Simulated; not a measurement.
Molecular dynamics of Ba$_{2}$Br$_{4}$F$_{15}$, charge +1

Input:

```yaml
crystal:
  lattice:
    - [-4.834635, 4.834635, 3.98139]
    - [4.834635, -4.834635, 3.98139]
    - [4.834635, 4.834635, -3.98139]
  atoms:
    - { symbol: Ba, position: [0.0, 0.0, 0.0] }
    - { symbol: Ba, position: [0.25, 0.75, 0.5] }
    - { symbol: Br, position: [0.1420583, 0.5233933, 0.933754] }
    - { symbol: Br, position: [0.5896394, 0.2083044, 0.066246] }
    - { symbol: Br, position: [0.7916956, 0.8579417, 0.381335] }
    - { symbol: Br, position: [0.4766067, 0.4103607, 0.618665] }
    - { symbol: F, position: [0.0787674, 0.5526786, 0.7018952] }
    - { symbol: F, position: [0.8507834, 0.3768723, 0.2981048] }
    - { symbol: F, position: [0.6231277, 0.9212326, 0.4739111] }
    - { symbol: F, position: [0.4473214, 0.1492166, 0.5260889] }
    - { symbol: F, position: [0.7108462, 0.908534, 0.1626555] }
    - { symbol: F, position: [0.7458785, 0.5481907, 0.8373445] }
    - { symbol: F, position: [0.4518093, 0.2891538, 0.1976878] }
    - { symbol: F, position: [0.091466, 0.2541215, 0.8023122] }
    - { symbol: F, position: [0.3121446, 0.0325649, 0.8338915] }
    - { symbol: F, position: [0.9674351, 0.8013266, 0.2795797] }
    - { symbol: F, position: [0.5217469, 0.6878554, 0.7204203] }
    - { symbol: F, position: [0.7098517, 0.1153259, 0.912834] }
    - { symbol: F, position: [0.2024919, 0.7970177, 0.087166] }
    - { symbol: F, position: [0.2029823, 0.2901483, 0.4054741] }
    - { symbol: F, position: [0.8846741, 0.7975081, 0.5945259] }
total_charge: 1
basis:
  ecutwfc: 420.0
kpoints:
  mp_grid: { grid: [2, 2, 1] }
hamiltonian:
  xc: pbe
scf:
  occupations: { method: fermi_dirac, width: 0.05 }
  lower_state_search: "off"
md:
  timestep: 3.0
  n_steps: 140
  ensemble: nvt_nose_hoover
  temperature: 1500.0
  initial_velocities: maxwell_boltzmann
  seed: 376679
  nose_hoover: { tau: 200.0, chain_length: 3 }
```

Command:

```bash
$ dft run input.yaml --threads 1 --pin off --max-ram 3072MiB --backend cpu --events-out ev --progress --plain --runs-dir out
```

It starts from an unrelaxed structure (largest force component 0.98 eV/Å).

Output, in part (step lines):

```
md step     0: t =     0.00 fs  T =  1500.0 K  F+E_penalty+E_count = -35154.68596442 eV  E_kin = 3.877800 eV  conserved = -35150.80816446 eV  (15 SCF iters)
md step     1: t =     3.00 fs  T =  1468.9 K  F+E_penalty+E_count = -35154.60424345 eV  E_kin = 3.797382 eV  conserved = -35150.80686578 eV  (12 SCF iters)
md step     2: t =     6.00 fs  T =  1363.2 K  F+E_penalty+E_count = -35154.32606302 eV  E_kin = 3.524059 eV  conserved = -35150.80205638 eV  (13 SCF iters)
md step     3: t =     9.00 fs  T =  1210.6 K  F+E_penalty+E_count = -35153.92471820 eV  E_kin = 3.129617 eV  conserved = -35150.79533658 eV  (14 SCF iters)
md step     4: t =    12.00 fs  T =  1049.8 K  F+E_penalty+E_count = -35153.50268836 eV  E_kin = 2.713879 eV  conserved = -35150.78945773 eV  (11 SCF iters)
md step     5: t =    15.00 fs  T =   914.5 K  F+E_penalty+E_count = -35153.15000222 eV  E_kin = 2.364256 eV  conserved = -35150.78709292 eV  (9 SCF iters)
md step     6: t =    18.00 fs  T =   820.7 K  F+E_penalty+E_count = -35152.90699083 eV  E_kin = 2.121559 eV  conserved = -35150.78778720 eV  (8 SCF iters)
md step     7: t =    21.00 fs  T =   766.5 K  F+E_penalty+E_count = -35152.76721570 eV  E_kin = 1.981488 eV  conserved = -35150.78942289 eV  (9 SCF iters)
[... lines left out ...]
md step   140: t =   420.00 fs  T =  1392.0 K  F+E_penalty+E_count = -35152.35916065 eV  E_kin = 3.598539 eV  conserved = -35150.79425228 eV  (12 SCF iters)
```

The steps, from the saved trajectory:

```tsv
time (fs)	T (K)	potential energy less start (eV)	conserved less start (meV/atom)
0.0	1500	0.000	0.00
12.0	1050	1.183	0.89
24.0	742	1.981	0.80
36.0	741	1.996	0.76
48.0	846	1.740	0.69
60.0	966	1.459	0.64
72.0	1019	1.359	0.40
84.0	809	1.952	0.79
96.0	694	2.294	0.89
108.0	876	1.873	0.80
120.0	1114	1.324	0.46
132.0	998	1.716	0.77
144.0	907	2.031	0.75
156.0	769	2.464	0.79
168.0	726	2.649	1.16
180.0	1157	1.611	0.49
192.0	1129	1.805	0.95
204.0	1097	1.981	0.80
216.0	1022	2.266	0.83
228.0	924	2.601	1.21
240.0	1238	1.856	0.66
252.0	1283	1.828	0.77
264.0	1084	2.422	1.12
276.0	1158	2.289	1.03
288.0	1441	1.616	0.64
300.0	1332	1.971	0.89
312.0	1187	2.401	1.06
324.0	1217	2.372	0.99
336.0	1251	2.335	0.99
348.0	1297	2.270	0.99
360.0	1442	1.943	0.73
372.0	1345	2.256	0.96
384.0	1148	2.814	1.05
396.0	1075	3.048	1.06
408.0	1120	2.982	1.21
420.0	1392	2.327	0.66
```

The run went to its last step. The conserved energy stayed within 1.3 meV per atom of its start (net change 0.66 meV per atom), so the integration is sound. The mean temperature of the second half is 19 % below the set value. A run of 0.42 ps of so small a system gives no equilibrium averages. Limits of this set-up: coarse k mesh, charged cell in a uniform background, uncorrected.

Mean squared displacements from the first frame to the last, about the centre of mass: Ba 0.50 Å², Br 0.24 Å², F 0.61 Å².

Last frame:

```xyz
21
Lattice="-4.8346 4.8346 3.9814 4.8346 -4.8346 3.9814 4.8346 4.8346 -3.9814" Properties=species:S:1:pos:R:3
Ba -0.201 0.142 -0.306
Ba 5.681 0.125 1.641
Br 6.346 3.164 -0.934
Br -1.690 2.329 3.218
Br 2.136 1.094 5.013
Br 2.329 2.901 1.325
F 5.045 2.023 -0.176
F -1.649 3.554 4.660
F 3.360 -0.220 3.766
F 1.236 3.945 0.137
F 1.936 -0.543 5.800
F 2.767 4.634 2.004
F 0.046 2.817 2.763
F 4.985 3.603 -2.139
F 3.311 5.640 -2.088
F 0.749 1.964 5.844
F 3.713 2.467 2.419
F 1.063 6.867 -0.304
F 3.026 -2.696 3.847
F 2.209 1.089 0.766
F 2.370 2.914 4.487
```

The run took 11 min on 1 thread of Intel(R) Xeon(R) 6975P-C (Granite Rapids) (shared host), peak memory 0.87 GiB.
